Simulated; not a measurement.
# CuPd: response to strain

Aim: deform CuPd (equal xx and yy strain of -1 %) and compute stress, forces and field gradients with LAPW, PAW and all-electron datasets made for the crystal.

Computed with an electronic-structure code (DFT PBEsol, scalar-relativistic, unless a step's input says otherwise).

## (1) Starting point

The structure is cubic, space group Pm-3m (No. 221). The conventional cell has a = 2.988 Å, b = 2.988 Å, c = 2.988 Å, α = 90.00°, β = 90.00°, γ = 90.00°. Around Cu (site symmetry m-3m) lie 8 Pd at 2.59 Å. Around Pd (site symmetry m-3m) lie 8 Cu at 2.59 Å.

Coordinates:

```cif
data_structure
_symmetry_space_group_name_H-M 'Pm-3m'
_symmetry_Int_Tables_number 221
_cell_length_a 2.9880
_cell_length_b 2.9880
_cell_length_c 2.9880
_cell_angle_alpha 90.000
_cell_angle_beta 90.000
_cell_angle_gamma 90.000
_cell_volume 26.68
loop_
_atom_site_label
_atom_site_type_symbol
_atom_site_symmetry_multiplicity
_atom_site_Wyckoff_symbol
_atom_site_fract_x
_atom_site_fract_y
_atom_site_fract_z
_atom_site_occupancy
Cu1 Cu 1 a 0.00000 0.00000 0.00000 1
Pd1 Pd 1 b 0.50000 0.50000 0.50000 1
```

The file gives the conventional cell by its symmetry; the runs use the cell typed in the input.

Atoms are numbered in the order of the input: Cu1, Pd2.

## (2) The deformed structure

Space group Pm-3m before, P4/mmm after.

## (3) All-electron LAPW

input.yaml reads:

```yaml
crystal:
  lattice:
    - [2.95812, 0.0, 0.0]
    - [0.0, 2.95812, 0.0]
    - [0.0, 0.0, 2.988]
  atoms:
    - { symbol: Cu, position: [0.0, 0.0, 0.0] }
    - { symbol: Pd, position: [0.5, 0.5, 0.5] }
kpoints:
  mp_grid: { grid: [14, 14, 14] }
  band_path:
    path:
      - [0.0, 0.0, 0.0]
      - [0.0, 0.5, 0.0]
      - [0.5, 0.5, 0.0]
      - [0.0, 0.0, 0.0]
      - [0.0, 0.0, 0.5]
      - [0.0, 0.5, 0.5]
      - [0.5, 0.5, 0.5]
      - [0.0, 0.0, 0.5]
      - [0.0, 0.5, 0.0]
    npoints: 5
scf:
  occupations: { method: fermi_dirac, width: 0.05 }
hamiltonian:
  xc: pbesol
  pseudopotentials: { kind: all_electron, lapw: { basis_error: 0.00025 } }
output:
  forces: true
  stress: true
  eigenvalues: true
```

Started as:

```sh
$ dft run input.yaml --threads 1 --pin off --max-ram 3072MiB --backend cpu --events-out ev --progress --plain --runs-dir out
```

Log (excerpt; [...] marks lines left out):

```text
LAPW: plane waves up to 9.529 Å⁻¹, error target 2.5e-4 eV per atom; small_component_spin mean_spin; Cu in spheres of 1.270 Å, 19 of its electrons in bands, Dirac shells []; Pd in spheres of 1.301 Å, 28 of its electrons in bands, Dirac shells []
[...]
Pseudopotentials: kind: all_electron
Pseudopotential: Cu, LAPW, valence charge 19, Koelling and Harmon's equation, gaussian nucleus
Pseudopotential: Pd, LAPW, valence charge 28, Koelling and Harmon's equation, gaussian nucleus
Functional definition: PBEsol
[...]
Crystal: 2 atoms, lattice volume = 26.146 Å³
Basis set: ecut = 345.9250689484196 eV, 389 PW (Γ), exchange–correlation at level 2
Bands: 29, of which v1, the nominal top of the filled ones, is band 24 counted from 1 (23 counted from 0)
Symmetry: 16 space group operations
Space group: P4/mmm (ITA 123), of the structure as read, at distance tolerance 3.0e-5 Å
k-points: 288 of 2744
[...]
SCF iter   1: F=—  HF=-182240.679620 eV  |F-HF|=—  |Δ(HF+E_count)|=         —  Δρ=7.57e-2  dr2=1.49e0  ethr=3.16e-3  ⟨swp⟩=2.0  Hψ=54866  notcnv=0
[...]
the basis was enlarged: its passes take 211.6 KiB over the memory plan, 1 of 1 planned eigensolver slots
[...]
SCF iter  11: F=-182238.615061 eV  HF=-182238.615061 eV  |F-HF|=1.25e-8  |Δ(HF+E_count)|=   8.98e-8  Δρ=6.51e-6  dr2=9.43e-9  ethr=7.09e-10  ⟨swp⟩=2.0  Hψ=23714  notcnv=0
[...]
NSCF: frozen V_eff on 41 k-points
SCF converged after 11 iterations
Free energy (F): -182238.615061 eV
[...]
E sigma→0 (E₀):  -182238.608523 eV
Entropy (-TS):   -0.013074 eV (-6.537 meV/atom)
Fermi energy:    19.155345 eV
[...]
--- Forces (eV/Å), atoms counted from 1 ---
  atom   1  Cu    -0.00000000    -0.00000000     0.00000000
  atom   2  Pd    -0.00000000     0.00000000     0.00000000
[...]
--- Stress (GPa, compression-positive) ---
       -1.088522       0.000000       0.000000
        0.000000      -1.088522       0.000000
        0.000000       0.000000      -1.414208
  P = ⅓ Tr σ = -1.1971 GPa (-11.971 kbar)
--- Band table (eV; the first three rows and the last of 288) ---
[...]
```

It took 67 s on 1 thread of Intel Xeon 6975P-C (Granite Rapids), shared host; peak memory 1.2 GiB.

In short: pressure -1.20 GPa; no gap.

## (4) PAW on the default files

input.yaml reads:

```yaml
crystal:
  lattice:
    - [2.95812, 0.0, 0.0]
    - [0.0, 2.95812, 0.0]
    - [0.0, 0.0, 2.988]
  atoms:
    - { symbol: Cu, position: [0.0, 0.0, 0.0] }
    - { symbol: Pd, position: [0.5, 0.5, 0.5] }
kpoints:
  mp_grid: { grid: [14, 14, 14] }
scf:
  occupations: { method: fermi_dirac, width: 0.05 }
hamiltonian:
  xc: pbesol
  pseudopotentials: { kind: paw }
output:
  forces: true
  stress: true
  eigenvalues: true
  efg: { contact_densities: true }
```

Started as:

```sh
$ dft run input.yaml --threads 1 --pin off --max-ram 3072MiB --backend cpu --events-out ev --progress --plain --runs-dir out
```

Log (excerpt; [...] marks lines left out):

```text
Pd: output.efg is read without spin–orbit coupling, which moves field gradients at and beside such atoms by some per cent and up to a factor of two; PAW files take it under magnetization.noncollinear and magnetization.spin_orbit
[...]
Pseudopotentials: kind: paw
Pseudopotential: Cu, paw, valence charge 19, recommended cutoff 420 eV (normal)
Pseudopotential: Pd, paw, valence charge 18, recommended cutoff 420 eV (normal)
[... 1 set-up line as earlier in the session ...]
[...]
Crystal: 2 atoms, lattice volume = 26.146 Å³
Basis set: ecut = 420 eV, 485 PW (Γ), exchange–correlation on 40×40×40 points (8 copies of the dense FFT grid, shifted against one another)
Bands: 23, of which v1, the nominal top of the filled ones, is band 19 counted from 1 (18 counted from 0)
[... 2 set-up lines as earlier in the session ...]
k-points: 288 of 2744
[...]
Free energy (F): -13495.643034 eV
[...]
E sigma→0 (E₀):  -13495.636509 eV
Entropy (-TS):   -0.013049 eV (-6.524 meV/atom)
Fermi energy:    18.275343 eV
[...]
--- Forces (eV/Å), atoms counted from 1 ---
  atom   1  Cu     0.00000000     0.00000000     0.00000000
  atom   2  Pd     0.00000000     0.00000000     0.00000000
[...]
--- Stress (GPa, compression-positive) ---
       -1.060868       0.000000       0.000000
        0.000000      -1.060868       0.000000
        0.000000       0.000000      -1.384697
  P = ⅓ Tr σ = -1.1688 GPa (-11.688 kbar)
--- PAW observables at the nuclei: V_zz in 10²¹ V/m², potentials from the cell's mean, atoms counted from 1 ---
  atom   1  Cu V_zz =    -0.018721   η = 0.0000   by run symmetry: allowed
            electrostatic potential = -3764.959499 V   contact ρ = 147255.601957 e/Å³
  atom   2  Pd V_zz =    +0.241232   η = 0.0000   by run symmetry: allowed
            electrostatic potential = -7253.590387 V   contact ρ = 864343.872467 e/Å³
--- Band table (eV; the first three rows and the last of 288) ---
[... band rows left out ...]
[...]
```

Run time: 7.2 s. Hardware: 1 thread of Intel Xeon 6975P-C (Granite Rapids), shared host; peak memory 0.52 GiB.

Result: pressure -1.17 GPa; no gap; Vzz Cu1 -0.02 (η = 0.00), Pd2 0.24 (η = 0.00) (10²¹ V/m²).

## (5) Datasets made for this crystal

Edit input.yaml of step 4 so:

```diff
@@ -14,3 +14,3 @@
   xc: pbesol
-  pseudopotentials: { kind: paw }
+  pseudopotentials: { kind: all_electron, datasets: crystal }
 output:
```

Started as:

```sh
$ dft run input.yaml --threads 1 --pin off --max-ram 3072MiB --backend cpu --events-out ev --progress --plain --runs-dir out
```

Log (excerpt; [...] marks lines left out):

```text
[...]
Pd: output.efg is read without spin–orbit coupling, which moves field gradients at and beside such atoms by some per cent and up to a factor of two; PAW files take it under magnetization.noncollinear and magnetization.spin_orbit
[...]
[... 1 set-up line as earlier in the session ...]
Pseudopotential: Cu, paw, valence charge 19, recommended cutoff 300 eV (normal), Koelling and Harmon's equation, gaussian nucleus
Pseudopotential: Pd, paw, valence charge 18, recommended cutoff 300 eV (normal), Koelling and Harmon's equation, gaussian nucleus
[... 1 set-up line as earlier in the session ...]
[...]
Crystal: 2 atoms, lattice volume = 26.146 Å³
Basis set: ecut = 300 eV, 305 PW (Γ), exchange–correlation on 36×36×36 points (8 copies of the dense FFT grid, shifted against one another)
Bands: 15, of which v1, the nominal top of the filled ones, is band 11 counted from 1 (10 counted from 0)
[...]
  atom   1  Cu    -0.00000000     0.00000000     0.00000000
  atom   2  Pd     0.00000000     0.00000000     0.00000000
[...]
--- Stress (GPa, compression-positive) ---
       -1.086832       0.000000       0.000000
        0.000000      -1.086832       0.000000
        0.000000       0.000000      -1.412384
  P = ⅓ Tr σ = -1.1953 GPa (-11.953 kbar)
  It holds what live shells' own plane waves past their cutoff add
--- PAW observables at the nuclei: V_zz in 10²¹ V/m², potentials from the cell's mean, atoms counted from 1 ---
  atom   1  Cu V_zz =    -0.023082   η = 0.0000   by run symmetry: allowed
            electrostatic potential = -3763.467847 V   contact ρ = 147325.988024 e/Å³
  atom   2  Pd V_zz =    +0.235203   η = 0.0000   by run symmetry: allowed
            electrostatic potential = -7251.762985 V   contact ρ = 864345.577264 e/Å³
--- Band table (eV; the first three rows and the last of 288) ---
  k-point 0: bands = ["11.1727", "14.4897", "14.4970", "16.6480", "16.6480", "16.7010", "18.0146", "18.0700", "19.0386", "19.0473", "19.0473", "27.8932", "28.2331"]
[...]
```

Run time: 23 s. Hardware: 1 thread of Intel Xeon 6975P-C (Granite Rapids), shared host; peak memory 0.89 GiB.

In short: pressure -1.20 GPa; no gap; Vzz Cu1 -0.02 (η = 0.00), Pd2 0.24 (η = 0.00) (10²¹ V/m²).

## (6) Stress and forces compared

Stress (GPa, compression positive):

```
          method     xx     yy     zz    yz    xz    xy
            LAPW  -1.09  -1.09  -1.41  0.00  0.00  0.00
             PAW  -1.06  -1.06  -1.38  0.00  0.00  0.00
crystal datasets  -1.09  -1.09  -1.41  0.00  0.00  0.00
```

| method | pressure (GPa) | Vzz Cu1 (10²¹ V/m²) | Vzz Pd2 (10²¹ V/m²) | SCF cycles, all passes |
| --- | --- | --- | --- | --- |
| LAPW | -1.20 | – | – | 11 |
| PAW | -1.17 | -0.02 | 0.24 | 6 |
| crystal datasets | -1.20 | -0.02 | 0.24 | 10 |

## (7) What came out

| quantity | value |
| --- | --- |
| pressure | LAPW -1.20, PAW -1.17, crystal datasets -1.20 GPa |
| largest shear or deviatoric stress (LAPW) | 0.22 GPa |

The largest part of the stress beyond the pressure is 0.22 GPa in size, in the zz component; the atoms are carried along and not relaxed. No run of the undeformed cell stands beside it, so the pressure holds what the given cell had before the change. PAW: stress within 0.03 GPa of LAPW. Crystal datasets: stress within 0.01 GPa of LAPW.
